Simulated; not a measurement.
# C₂H₅Cl₃OSi: a spread of methods and bases

Aim: run C₂H₅Cl₃OSi under a spread of inputs, and see what each costs and gives.

Program: an electronic-structure code, Gaussian basis. Level of theory: the settings change from run to run. These are calculated values, not measurements.

## Step 1: The relaxed structure

The geometry comes from an earlier relaxation with PBE0-D4 in a triple-zeta def2 set; it is a stationary point, not always the lowest conformer.

SMILES `CCO[Si](Cl)(Cl)Cl`, 12 atoms, charge 0, spin multiplicity 1.

Atoms are counted from 1 here; the program's logs count them from 0.

Bond lengths: C1–C2 1.505 Å, C1–H8 1.091 Å, C1–H9 1.092 Å, C1–H10 1.091 Å, C2–O3 1.427 Å, C2–H11 1.095 Å, C2–H12 1.095 Å, O3–Si4 1.607 Å, Si4–Cl5 2.034 Å, Si4–Cl6 2.018 Å, Si4–Cl7 2.034 Å. Angles: C2–C1–H8 110.7°, C2–C1–H9 109.9°, C2–C1–H10 110.7°, H8–C1–H9 108.5°, H8–C1–H10 108.5°, H9–C1–H10 108.5°, C1–C2–O3 108.8°, C1–C2–H11 110.9°, C1–C2–H12 110.9°, O3–C2–H11 109.1°, O3–C2–H12 109.1°, H11–C2–H12 108.0°, C2–O3–Si4 126.2°, O3–Si4–Cl5 111.0°, O3–Si4–Cl6 107.4°, O3–Si4–Cl7 111.0°, Cl5–Si4–Cl6 109.8°, Cl5–Si4–Cl7 107.8° and more.

## Step 2: revPBE/6-31G*

Set apart from the defaults: multiplicity 3, a grid of angular degree 23, relativity set to none, high accuracy.

in.yaml reads:

```yaml
crystal:
  periodic: [false, false, false]
  atoms:
    - {symbol: C, position_ang: [0.609295, 1.652364, 0.870504]}
    - {symbol: C, position_ang: [-0.319718, 0.564818, 0.400933]}
    - {symbol: O, position_ang: [0.437603, -0.409012, -0.316440]}
    - {symbol: Si, position_ang: [-0.137365, -1.744982, -1.000082]}
    - {symbol: Cl, position_ang: [-1.014518, -2.952205, 0.381446]}
    - {symbol: Cl, position_ang: [1.419464, -2.702866, -1.855791]}
    - {symbol: Cl, position_ang: [-1.532850, -1.300286, -2.410845]}
    - {symbol: H, position_ang: [1.379294, 1.243928, 1.527173]}
    - {symbol: H, position_ang: [0.047696, 2.408972, 1.423058]}
    - {symbol: H, position_ang: [1.097859, 2.134276, 0.021977]}
    - {symbol: H, position_ang: [-1.095683, 0.970319, -0.256916]}
    - {symbol: H, position_ang: [-0.814278, 0.079675, 1.249082]}
basis:
  gaussian: {orbitals: "6-31G*", final_grid: {core_spheres: 8, valence_spheres: 7, degree: 23}}
magnetization: {spin_polarized: true, initial_magnetization: 2}
hamiltonian: {xc: {name: revPBE}, pseudopotentials: {relativity: none}}
accuracy: high
```

Started as:

```bash
> dft run in.yaml --threads 4 --pin off --events-out ev --progress --plain --max-ram 11315MiB
```

Log:

```text
Functional definition: revPBE
  name "revPBE"
  cite "Zhang & Yang, Phys. Rev. Lett. 80, 890 (1998) doi:10.1103/PhysRevLett.80.890"
  cite "Perdew, Burke & Ernzerhof, Phys. Rev. Lett. 77, 3865 (1996) doi:10.1103/PhysRevLett.77.3865"
  parameter kappa = 1.245
  parameter beta = 0.06672455060314922
  exchange = pbe_x(kappa = kappa, mu = beta*pi^2/3)
  correlation = pbe_c(beta = beta)
2893 factors; integrals over basis functions are off by at most 1.8e-8 eV
mean field evaluation 1: about -49623.4364 eV, gradient 4.9e1 eV
mean field evaluation 2: about -49515.4037 eV, gradient 1.5e2 eV
mean field evaluation 4: about -49627.3947 eV, gradient 3.7e1 eV
mean field evaluation 8: about -49633.6000 eV, gradient 1.0e1 eV
mean field evaluation 16: about -49634.5895 eV, gradient 4.4e-2 eV
mean field evaluation 32: about -49632.8825 eV, gradient 7.3e0 eV
mean field evaluation 64: about -49634.4935 eV, gradient 1.7e0 eV
mean field evaluation 96: about -49633.9312 eV, gradient 1.1e0 eV
mean field -49634.58963494 eV, -1824.0375255507 hartree, gradient 1.4e-8 eV, S^2 2.001622; 10 other end points of the search recorded, 0 dependent functions left out
reference -49634.58963964 eV, -1824.0375257236 hartree; 46, 44 occupied and 85, 87 virtual orbitals, 2893 factors
Total energy: -49634.58963964 eV, -1824.0375257236 hartree
```

It took 18 s on 4 threads of Arm Neoverse V2, shared host.

⟨S²⟩ 2.002.

## Step 3: wB97/6-31G*

Set apart from the defaults: high accuracy.

Changes to in.yaml since step 2:

```diff
@@ -16,5 +16,5 @@
 basis:
-  gaussian: {orbitals: "6-31G*", final_grid: {core_spheres: 8, valence_spheres: 7, degree: 23}}
-magnetization: {spin_polarized: true, initial_magnetization: 2}
-hamiltonian: {xc: {name: revPBE}, pseudopotentials: {relativity: none}}
+  gaussian: {orbitals: "6-31G*"}
+hamiltonian: {xc: {name: wB97}}
 accuracy: high
+output: {forces: true}
```

Launched as before.

Log (excerpt; [...] marks lines left out):

```text
Functional definition: wB97
  name "wB97"
  cite "Chai & Head-Gordon, J. Chem. Phys. 128, 084106 (2008) doi:10.1063/1.2834918"
  cite "Becke, J. Chem. Phys. 107, 8554 (1997) doi:10.1063/1.475007"
[...]
  # The coefficients of nought are those of the uniform gas.
[...]
      + integral(e_c_pw_opposite_spin*poly(b97_u_opposite, 1, cos1, cos2, cos3, cos4))
2894 factors; integrals over basis functions are off by at most 1.8e-8 eV
748 factors; integrals over basis functions are off by at most 2.2e-9 eV
[...]
mean field -49650.58127717 eV, -1824.6252075631 hartree, gradient 6.7e-8 eV, S^2 0.000000; 0 other end points of the search recorded, 0 dependent functions left out
[...]
reference -49650.58127622 eV, -1824.6252075284 hartree; 45, 45 occupied and 86, 86 virtual orbitals, 2894 factors
Total energy: -49650.58127622 eV, -1824.6252075284 hartree
[...]
Atom 2 at     0.437603    -0.409012    -0.316440 Å, force     0.378479     0.246584     0.075480 eV/Å
Atom 3 at    -0.137365    -1.744982    -1.000082 Å, force    -0.155228    -0.367559    -0.188621 eV/Å
Atom 4 at    -1.014518    -2.952205     0.381446 Å, force    -0.019916    -0.038732     0.042521 eV/Å
Atom 5 at     1.419464    -2.702866    -1.855791 Å, force     0.029520    -0.051658    -0.036052 eV/Å
Atom 6 at    -1.532850    -1.300286    -2.410845 Å, force    -0.036545     0.014037    -0.046647 eV/Å
Atom 7 at     1.379294     1.243928     1.527173 Å, force     0.102652    -0.067012     0.083860 eV/Å
Atom 8 at     0.047696     2.408972     1.423058 Å, force    -0.071535     0.101302     0.073267 eV/Å
Atom 9 at     1.097859     2.134276     0.021977 Å, force     0.064139     0.054840    -0.122224 eV/Å
Atom 10 at    -1.095683     0.970319    -0.256916 Å, force    -0.103003     0.050591    -0.110468 eV/Å
Atom 11 at    -0.814278     0.079675     1.249082 Å, force    -0.059952    -0.085766     0.120025 eV/Å
Dipole moment:    -0.082014     0.454026     0.283960 e Å
```

Run time: 24 s. Hardware: 4 threads of Arm Neoverse V2, shared host; peak memory 0.9 GiB.

Largest force 0.458 eV/Å, dipole 2.60 D.

## Step 4: BLYP/6-31G

Set apart from the defaults: D3(BJ) dispersion.

Changes to in.yaml since step 3:

```diff
@@ -16,5 +16,4 @@
 basis:
-  gaussian: {orbitals: "6-31G*"}
-hamiltonian: {xc: {name: wB97}}
-accuracy: high
+  gaussian: {orbitals: 6-31G}
+hamiltonian: {xc: {name: BLYP}, dispersion: d3bj}
 output: {forces: true}
```

Launched as before.

Log (excerpt; [...] marks lines left out):

```text
Functional definition: BLYP
  name "BLYP"
  cite "Becke, Phys. Rev. A 38, 3098 (1988) doi:10.1103/PhysRevA.38.3098"
  cite "Lee, Yang & Parr, Phys. Rev. B 37, 785 (1988) doi:10.1103/PhysRevB.37.785"
[...]
1049 factors; integrals over basis functions are off by at most 1.8e-4 eV
[...]
mean field -49644.12572657 eV, -1824.3879704545 hartree, gradient 1.7e-5 eV, S^2 0.000000; 0 other end points of the search recorded, 0 dependent functions left out
[...]
reference -49644.12609433 eV, -1824.3879839693 hartree; 45, 45 occupied and 44, 44 virtual orbitals, 1049 factors
Total energy: -49644.95008290 eV, -1824.4182649908 hartree
Atom 0 at     0.609295     1.652364     0.870504 Å, force     0.191319     0.226851     0.098445 eV/Å
Atom 1 at    -0.319718     0.564818     0.400933 Å, force    -0.741954     0.957441     0.705031 eV/Å
Atom 2 at     0.437603    -0.409012    -0.316440 Å, force     1.852193     1.671092     0.644158 eV/Å
Atom 3 at    -0.137365    -1.744982    -1.000082 Å, force    -0.043145    -0.649347    -0.376214 eV/Å
Atom 4 at    -1.014518    -2.952205     0.381446 Å, force    -1.315603    -1.804834     2.138690 eV/Å
Atom 5 at     1.419464    -2.702866    -1.855791 Å, force     2.379038    -1.395390    -1.267193 eV/Å
Atom 6 at    -1.532850    -1.300286    -2.410845 Å, force    -2.110002     0.726828    -2.140545 eV/Å
Atom 7 at     1.379294     1.243928     1.527173 Å, force     0.251360    -0.119951     0.198956 eV/Å
Atom 8 at     0.047696     2.408972     1.423058 Å, force    -0.171760     0.261203     0.186595 eV/Å
Atom 9 at     1.097859     2.134276     0.021977 Å, force     0.165803     0.150735    -0.258733 eV/Å
Atom 10 at    -1.095683     0.970319    -0.256916 Å, force    -0.274012     0.131319    -0.207445 eV/Å
Atom 11 at    -0.814278     0.079675     1.249082 Å, force    -0.183236    -0.155948     0.278252 eV/Å
Dipole moment:    -0.123839     0.493132     0.314888 e Å
```

It took 1.6 s on 4 threads of Arm Neoverse V2, shared host.

Largest force 3.092 eV/Å, dipole 2.87 D.

## Step 5: B2PLYP/cc-pVDZ

Options: multiplicity 3, finite nuclei, a point charge of -1.00 e beside it.

Changes to in.yaml since step 4:

```diff
@@ -16,4 +16,5 @@
 basis:
-  gaussian: {orbitals: 6-31G}
-hamiltonian: {xc: {name: BLYP}, dispersion: d3bj}
+  gaussian: {orbitals: cc-pVDZ, nuclear_model: gaussian, point_charges: [{charge: -1.00, position_ang: [5.488, -0.133, -0.892]}]}
+magnetization: {spin_polarized: true, initial_magnetization: 2}
+hamiltonian: {xc: {name: B2PLYP}}
 output: {forces: true}
```

The command is unchanged.

Log (excerpt; [...] marks lines left out):

```text
Functional definition: B2PLYP
  name "B2PLYP"
  cite "Grimme, J. Chem. Phys. 124, 034108 (2006) doi:10.1063/1.2148954"
  cite "Becke, Phys. Rev. A 38, 3098 (1988) doi:10.1103/PhysRevA.38.3098"
  cite "Lee, Yang & Parr, Phys. Rev. B 37, 785 (1988) doi:10.1103/PhysRevB.37.785"
[...]
1372 factors; integrals over basis functions are off by at most 8.0e-4 eV
[...]
mean field -49617.49498592 eV, -1823.4093087866 hartree, gradient 2.6e-6 eV, S^2 2.007848; 8 other end points of the search recorded, 0 dependent functions left out
23 core orbitals not correlated: weight in the atoms' cores, before any rotation towards them, 1.000 or more for the frozen orbitals, at most 0.000 for the correlated occupied ones
reference -49617.49516368 eV, -1823.4093153192 hartree; 23, 21 occupied and 93, 95 virtual orbitals, 1372 factors
second order -31.84720435 eV of doubles, -0.00000000 eV of singles
[...]
Atom 2 at     0.437603    -0.409012    -0.316440 Å, force     0.526139     1.917518     1.014898 eV/Å
Atom 3 at    -0.137365    -1.744982    -1.000082 Å, force    -1.162618     0.536664     2.164526 eV/Å
Atom 4 at    -1.014518    -2.952205     0.381446 Å, force    -1.384725    -1.581486     2.909597 eV/Å
Atom 5 at     1.419464    -2.702866    -1.855791 Å, force     5.543673    -2.906399    -2.828984 eV/Å
Atom 6 at    -1.532850    -1.300286    -2.410845 Å, force    -3.509286     1.680085    -3.610286 eV/Å
Atom 7 at     1.379294     1.243928     1.527173 Å, force     0.233105    -0.114576     0.100216 eV/Å
Atom 8 at     0.047696     2.408972     1.423058 Å, force    -0.190576     0.262749     0.189985 eV/Å
Atom 9 at     1.097859     2.134276     0.021977 Å, force     0.180726     0.072103    -0.203612 eV/Å
Atom 10 at    -1.095683     0.970319    -0.256916 Å, force    -0.244672     0.157171    -0.183664 eV/Å
Atom 11 at    -0.814278     0.079675     1.249082 Å, force    -0.172361    -0.119075     0.257652 eV/Å
Dipole moment:     0.444778     0.336062    -0.049381 e Å
```

It took 56 s on 4 threads of Arm Neoverse V2, shared host; peak memory 0.91 GiB.

Largest force 6.869 eV/Å, dipole 2.69 D, ⟨S²⟩ 2.008.

## Step 6: wB97M-V/def2-SVP

Set apart from the defaults: multiplicity 3.

Changes to in.yaml since step 5:

```diff
@@ -16,5 +16,4 @@
 basis:
-  gaussian: {orbitals: cc-pVDZ, nuclear_model: gaussian, point_charges: [{charge: -1.00, position_ang: [5.488, -0.133, -0.892]}]}
+  gaussian: {orbitals: def2-SVP}
 magnetization: {spin_polarized: true, initial_magnetization: 2}
-hamiltonian: {xc: {name: B2PLYP}}
-output: {forces: true}
+hamiltonian: {xc: {name: wB97M-V}}
```

Launched as before.

Log (excerpt; [...] marks lines left out):

```text
Functional definition: wB97M-V
  name "wB97M-V"
  cite "Mardirossian & Head-Gordon, J. Chem. Phys. 144, 214110 (2016) doi:10.1063/1.4952647"
  cite "Becke, J. Chem. Phys. 107, 8554 (1997) doi:10.1063/1.475007"
  cite "Vydrov & Van Voorhis, J. Chem. Phys. 133, 244103 (2010) doi:10.1063/1.3521275"
  # Of w^i u^j: cxij and so on, Table III.
[...]
  gx(w, u) = 1 - cx + cx01*u + cx10*w
  gss(w, u) = css00 + css04*u^4 + css10*w + css20*w^2 + css43*w^4*u^3
  gos(w, u) = cos00 + cos10*w + (cos20 + cos21*u)*w^2 + (cos60 + cos61*u)*w^6
[...]
      + integral(e_c_pw_mod_opposite_spin*gos(b97_w_opposite, b97_u_opposite)) + vv10(b, c)
1320 factors; integrals over basis functions are off by at most 1.1e-3 eV
348 factors; integrals over basis functions are off by at most 7.3e-6 eV
[...]
mean field -49623.95833499 eV, -1823.6468324840 hartree, gradient 5.7e-6 eV, S^2 2.005284; 6 other end points of the search recorded, 0 dependent functions left out
reference -49623.95837762 eV, -1823.6468340504 hartree; 46, 44 occupied and 93, 95 virtual orbitals, 1320 factors
Total energy: -49623.95837762 eV, -1823.6468340504 hartree
```

Wall time 64 s (4 threads of Arm Neoverse V2, shared host); peak memory 0.91 GiB.

⟨S²⟩ 2.005.

(Part 1 of 2 ends here.)
